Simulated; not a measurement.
# H₆O₄SiTi: one molecule under many settings

How do the results and run time of H₆O₄SiTi respond when the settings are drawn wide?

Computed with an electronic-structure code, Gaussian basis. Level: the settings change from run to run.

**1. The molecule**

The geometry comes from an earlier relaxation with PBE0-D4 in a triple-zeta def2 set; it is a stationary point, not always the lowest conformer.

SMILES `[OH][Ti]([OH])([OH])[O][SiH3]`, 12 atoms, charge 0, spin multiplicity 1.

Atoms are counted from 1 here; the program's logs count them from 0.

Bond lengths: O1–Ti2 1.796 Å, O1–H7 0.958 Å, Ti2–O3 1.796 Å, Ti2–O4 1.796 Å, Ti2–O5 1.799 Å, O3–H8 0.958 Å, O4–H9 0.958 Å, O5–Si6 1.631 Å, Si6–H10 1.487 Å, Si6–H11 1.487 Å, Si6–H12 1.487 Å. Angles: Ti2–O1–H7 130.9°, O1–Ti2–O3 109.3°, O1–Ti2–O4 109.2°, O1–Ti2–O5 109.7°, O3–Ti2–O4 109.3°, O3–Ti2–O5 109.6°, O4–Ti2–O5 109.7°, Ti2–O3–H8 131.0°, Ti2–O4–H9 131.1°, Ti2–O5–Si6 178.2°, O5–Si6–H10 110.0°, O5–Si6–H11 110.0°, O5–Si6–H12 109.9°, H10–Si6–H11 109.0°, H10–Si6–H12 109.0°, H11–Si6–H12 109.0°.

**2. wPBEh/def2-TZVPP**

This run has charge -1, multiplicity 2.

File in.yaml:

```yaml
crystal:
  periodic: [false, false, false]
  atoms:
    - {symbol: O, position_ang: [-1.764294, -1.468106, -0.332013]}
    - {symbol: Ti, position_ang: [-0.596315, -0.484183, 0.612993]}
    - {symbol: O, position_ang: [0.335851, -1.558607, 1.709308]}
    - {symbol: O, position_ang: [-1.495597, 0.724193, 1.590626]}
    - {symbol: O, position_ang: [0.529845, 0.360698, -0.507592]}
    - {symbol: Si, position_ang: [1.520322, 1.169096, -1.519693]}
    - {symbol: H, position_ang: [-2.719583, -1.425940, -0.387020]}
    - {symbol: H, position_ang: [0.303800, -2.507462, 1.835395]}
    - {symbol: H, position_ang: [-1.523831, 0.872905, 2.536314]}
    - {symbol: H, position_ang: [1.343434, 2.635021, -1.341302]}
    - {symbol: H, position_ang: [1.207360, 0.812144, -2.929196]}
    - {symbol: H, position_ang: [2.936107, 0.815043, -1.233821]}
basis:
  gaussian: {orbitals: def2-TZVPP}
total_charge: -1
magnetization: {spin_polarized: true, initial_magnetization: 1}
hamiltonian: {xc: {name: wPBEh}}
output: {forces: true}
```

Run with:

```bash
$ dft run in.yaml --threads 4 --pin off --events-out ev --progress --plain --max-ram 11315MiB
```

The program printed, cut to the lines that bear on the results:

```text
Functional definition: wPBEh
  name "wPBEh"
  cite "Heyd, Scuseria & Ernzerhof, J. Chem. Phys. 118, 8207 (2003) doi:10.1063/1.1564060"
  cite "Krukau, Vydrov, Izmaylov & Scuseria, J. Chem. Phys. 125, 224106 (2006) doi:10.1063/1.2404663"
  cite "Heyd & Scuseria, J. Chem. Phys. 120, 7274 (2004) doi:10.1063/1.1668634"
  cite "Ernzerhof & Perdew, J. Chem. Phys. 109, 3313 (1998) doi:10.1063/1.476928"
  cite "Perdew, Burke & Ernzerhof, Phys. Rev. Lett. 77, 3865 (1996) doi:10.1103/PhysRevLett.77.3865"
  parent pbe
[...]
1761 factors; their error is unknown
137 factors; integrals over basis functions are off by at most 5.5e-7 eV
[...]
mean field -39273.69916554 eV, -1443.2818236643 hartree, gradient 7.5e-6 eV, S^2 0.751984; 16 other end points of the search recorded, 0 dependent functions left out
[...]
reference -39273.69922493 eV, -1443.2818258469 hartree; 38, 37 occupied and 276, 277 virtual orbitals, 1761 factors
Total energy: -39273.69922493 eV, -1443.2818258469 hartree
Atom 0 at    -1.764294    -1.468106    -0.332013 Å, force    -1.982300    -1.656276    -1.740153 eV/Å
Atom 1 at    -0.596315    -0.484183     0.612993 Å, force     0.030282     0.061915    -0.189125 eV/Å
Atom 2 at     0.335851    -1.558607     1.709308 Å, force     1.493612    -2.596384     2.148078 eV/Å
Atom 3 at    -1.495597     0.724193     1.590626 Å, force    -1.952925     2.143371     1.643439 eV/Å
Atom 4 at     0.529845     0.360698    -0.507592 Å, force     2.851275     2.392365    -2.832922 eV/Å
Atom 5 at     1.520322     1.169096    -1.519693 Å, force    -1.449680    -1.116025     1.467256 eV/Å
Atom 6 at    -2.719583    -1.425940    -0.387020 Å, force     0.025583    -0.078215     0.214196 eV/Å
Atom 7 at     0.303800    -2.507462     1.835395 Å, force     0.052768     0.331654    -0.010746 eV/Å
Atom 8 at    -1.523831     0.872905     2.536314 Å, force     0.270933     0.052997    -0.041663 eV/Å
Atom 9 at     1.343434     2.635021    -1.341302 Å, force     0.168367     0.243529    -0.165703 eV/Å
Atom 10 at     1.207360     0.812144    -2.929196 Å, force     0.180039     0.109090    -0.306786 eV/Å
Atom 11 at     2.936107     0.815043    -1.233821 Å, force     0.312048     0.111979    -0.185871 eV/Å
Dipole moment:     0.030073    -0.013650    -0.022560 e Å
```

Run time: 98 s. Hardware: 4 threads of Intel Xeon 6975P-C, shared host; peak memory 2.2 GiB.

Largest force 4.677 eV/Å, ⟨S²⟩ 0.752.

**3. r2SCAN50/pcseg-2**

Edit in.yaml of step 2 so:

```diff
@@ -16,6 +16,4 @@
 basis:
-  gaussian: {orbitals: def2-TZVPP}
-total_charge: -1
-magnetization: {spin_polarized: true, initial_magnetization: 1}
-hamiltonian: {xc: {name: wPBEh}}
+  gaussian: {orbitals: pcseg-2}
+hamiltonian: {xc: {name: r2SCAN50}}
 output: {forces: true}
```

The command is unchanged.

The program printed, cut to the lines that bear on the results:

```text
Functional definition: r2SCAN50
  name "r2SCAN50"
  cite "Bursch, Neugebauer, Ehlert & Grimme, J. Chem. Phys. 156, 134105 (2022) doi:10.1063/5.0086040"
  cite "Furness, Kaplan, Ning, Perdew & Sun, J. Phys. Chem. Lett. 11, 8208 (2020) doi:10.1021/acs.jpclett.0c02405"
  cite "Furness, Kaplan, Ning, Perdew & Sun, J. Phys. Chem. Lett. 11, 9248 (2020) doi:10.1021/acs.jpclett.0c03077"
  parent r2scan
[...]
1894 factors; their error is unknown
[...]
mean field -39279.93354598 eV, -1443.5109329194 hartree, gradient 3.0e-5 eV, S^2 0.000000; 0 other end points of the search recorded, 0 dependent functions left out
[...]
reference -39279.93355643 eV, -1443.5109333035 hartree; 37, 37 occupied and 257, 257 virtual orbitals, 1894 factors
Total energy: -39279.93355643 eV, -1443.5109333035 hartree
Atom 0 at    -1.764294    -1.468106    -0.332013 Å, force    -0.459297     0.279466     0.219303 eV/Å
[...]
Atom 2 at     0.335851    -1.558607     1.709308 Å, force    -0.283856    -0.472471    -0.172723 eV/Å
Atom 3 at    -1.495597     0.724193     1.590626 Å, force     0.197800    -0.209444     0.499272 eV/Å
Atom 4 at     0.529845     0.360698    -0.507592 Å, force     0.111264     0.117419    -0.125271 eV/Å
Atom 5 at     1.520322     1.169096    -1.519693 Å, force    -0.209962    -0.177179     0.216918 eV/Å
Atom 6 at    -2.719583    -1.425940    -0.387020 Å, force     0.733625    -0.040221     0.032648 eV/Å
Atom 7 at     0.303800    -2.507462     1.835395 Å, force     0.034806     0.726518    -0.090102 eV/Å
Atom 8 at    -1.523831     0.872905     2.536314 Å, force     0.015825    -0.104016    -0.725791 eV/Å
Atom 9 at     1.343434     2.635021    -1.341302 Å, force     0.032460    -0.263726    -0.033371 eV/Å
Atom 10 at     1.207360     0.812144    -2.929196 Å, force     0.057530     0.066556     0.255036 eV/Å
Atom 11 at     2.936107     0.815043    -1.233821 Å, force    -0.253915     0.063935    -0.053667 eV/Å
Dipole moment:    -0.309450    -0.226307     0.308266 e Å
```

Wall time 6.5 s (4 threads of Intel Xeon 6975P-C, shared host); peak memory 1.1 GiB.

Largest force 0.735 eV/Å, dipole 2.36 D.

**4. PBEsol/cc-pVTZ-DK**

Options: charge +1, multiplicity 2, restricted open-shell orbitals, atoms shaken by 0.15 Å, D4 dispersion, the search for lower states set to light.

File in.yaml:

```yaml
crystal:
  periodic: [false, false, false]
  atoms:
    - {symbol: O, position_ang: [-1.844296, -1.537573, -0.543495]}
    - {symbol: Ti, position_ang: [-0.332289, -0.612242, 0.659022]}
    - {symbol: O, position_ang: [0.242723, -1.687721, 1.730808]}
    - {symbol: O, position_ang: [-1.462596, 0.707353, 1.524948]}
    - {symbol: O, position_ang: [0.598140, -0.012711, -0.591548]}
    - {symbol: Si, position_ang: [1.662260, 0.889440, -1.552681]}
    - {symbol: H, position_ang: [-2.843755, -1.425805, -0.285403]}
    - {symbol: H, position_ang: [0.359060, -2.656362, 1.753144]}
    - {symbol: H, position_ang: [-1.198147, 0.749654, 2.628490]}
    - {symbol: H, position_ang: [1.117002, 2.449396, -1.350951]}
    - {symbol: H, position_ang: [1.286412, 0.561619, -3.029078]}
    - {symbol: H, position_ang: [2.938052, 0.693275, -1.452211]}
basis:
  gaussian: {orbitals: cc-pVTZ-DK}
total_charge: 1
magnetization: {spin_polarized: false, initial_magnetization: 1}
hamiltonian: {xc: {name: PBEsol}, dispersion: d4}
scf: {lower_state_search: light}
```

Launched as before.

The program printed, cut to the lines that bear on the results:

```text
Functional definition: PBEsol
  name "PBEsol"
  cite "Perdew et al., Phys. Rev. Lett. 100, 136406 (2008) doi:10.1103/PhysRevLett.100.136406"
  cite "Perdew, Burke & Ernzerhof, Phys. Rev. Lett. 77, 3865 (1996) doi:10.1103/PhysRevLett.77.3865"
  parent pbesol
[...]
1787 factors; their error is unknown
[...]
mean field -39332.03427426 eV, -1445.4255993687 hartree, gradient 2.9e-6 eV, S^2 0.750000; 20 other end points of the search recorded, 0 dependent functions left out
reference -39332.03435870 eV, -1445.4256024716 hartree; 37, 36 occupied and 269, 270 virtual orbitals, 1787 factors
Total energy: -39332.12318765 eV, -1445.4288668756 hartree
Relativity: scalar
```

It took 36 s on 4 threads of Intel Xeon 6975P-C, shared host; peak memory 1.4 GiB.

**5. BLYP/aug-cc-pVDZ**

Set apart from the defaults: finite nuclei.

File in.yaml:

```yaml
crystal:
  periodic: [false, false, false]
  atoms:
    - {symbol: O, position_ang: [-1.764294, -1.468106, -0.332013]}
    - {symbol: Ti, position_ang: [-0.596315, -0.484183, 0.612993]}
    - {symbol: O, position_ang: [0.335851, -1.558607, 1.709308]}
    - {symbol: O, position_ang: [-1.495597, 0.724193, 1.590626]}
    - {symbol: O, position_ang: [0.529845, 0.360698, -0.507592]}
    - {symbol: Si, position_ang: [1.520322, 1.169096, -1.519693]}
    - {symbol: H, position_ang: [-2.719583, -1.425940, -0.387020]}
    - {symbol: H, position_ang: [0.303800, -2.507462, 1.835395]}
    - {symbol: H, position_ang: [-1.523831, 0.872905, 2.536314]}
    - {symbol: H, position_ang: [1.343434, 2.635021, -1.341302]}
    - {symbol: H, position_ang: [1.207360, 0.812144, -2.929196]}
    - {symbol: H, position_ang: [2.936107, 0.815043, -1.233821]}
basis:
  gaussian: {orbitals: aug-cc-pVDZ, nuclear_model: gaussian}
hamiltonian: {xc: {name: BLYP}}
output: {forces: true}
```

Launched as before.

The program printed, cut to the lines that bear on the results:

```text
Functional definition: BLYP
  name "BLYP"
  cite "Becke, Phys. Rev. A 38, 3098 (1988) doi:10.1103/PhysRevA.38.3098"
  cite "Lee, Yang & Parr, Phys. Rev. B 37, 785 (1988) doi:10.1103/PhysRevB.37.785"
[...]
1935 factors; their error is unknown
[...]
mean field -39287.13716100 eV, -1443.7756608887 hartree, gradient 6.6e-5 eV, S^2 0.000000; 0 other end points of the search recorded, 0 dependent functions left out
[...]
reference -39287.13770077 eV, -1443.7756807250 hartree; 37, 37 occupied and 195, 195 virtual orbitals, 1935 factors
Total energy: -39287.13770077 eV, -1443.7756807250 hartree
Atom 0 at    -1.764294    -1.468106    -0.332013 Å, force     0.091273    -0.554228    -0.491980 eV/Å
Atom 1 at    -0.596315    -0.484183     0.612993 Å, force     0.039941     0.029859    -0.041033 eV/Å
Atom 2 at     0.335851    -1.558607     1.709308 Å, force     0.551749     0.135403     0.486419 eV/Å
Atom 3 at    -1.495597     0.724193     1.590626 Å, force    -0.451514     0.561529    -0.189556 eV/Å
Atom 4 at     0.529845     0.360698    -0.507592 Å, force    -0.691374    -0.600897     0.720740 eV/Å
Atom 5 at     1.520322     1.169096    -1.519693 Å, force     1.093076     0.892429    -1.117838 eV/Å
Atom 6 at    -2.719583    -1.425940    -0.387020 Å, force    -0.764921     0.004746    -0.060712 eV/Å
Atom 7 at     0.303800    -2.507462     1.835395 Å, force    -0.006993    -0.759245     0.127765 eV/Å
Atom 8 at    -1.523831     0.872905     2.536314 Å, force    -0.048310     0.139687     0.755281 eV/Å
Atom 9 at     1.343434     2.635021    -1.341302 Å, force    -0.036621     0.298601     0.037318 eV/Å
Atom 10 at     1.207360     0.812144    -2.929196 Å, force    -0.065101    -0.072756    -0.285135 eV/Å
Atom 11 at     2.936107     0.815043    -1.233821 Å, force     0.288796    -0.075129     0.058732 eV/Å
Dipole moment:    -0.290151    -0.212784     0.289245 e Å
```

Wall time 3.1 s (4 threads of Intel Xeon 6975P-C, shared host); peak memory 0.44 GiB.

Largest force 1.800 eV/Å, dipole 2.22 D.

(Part 1 of 2 ends here.)
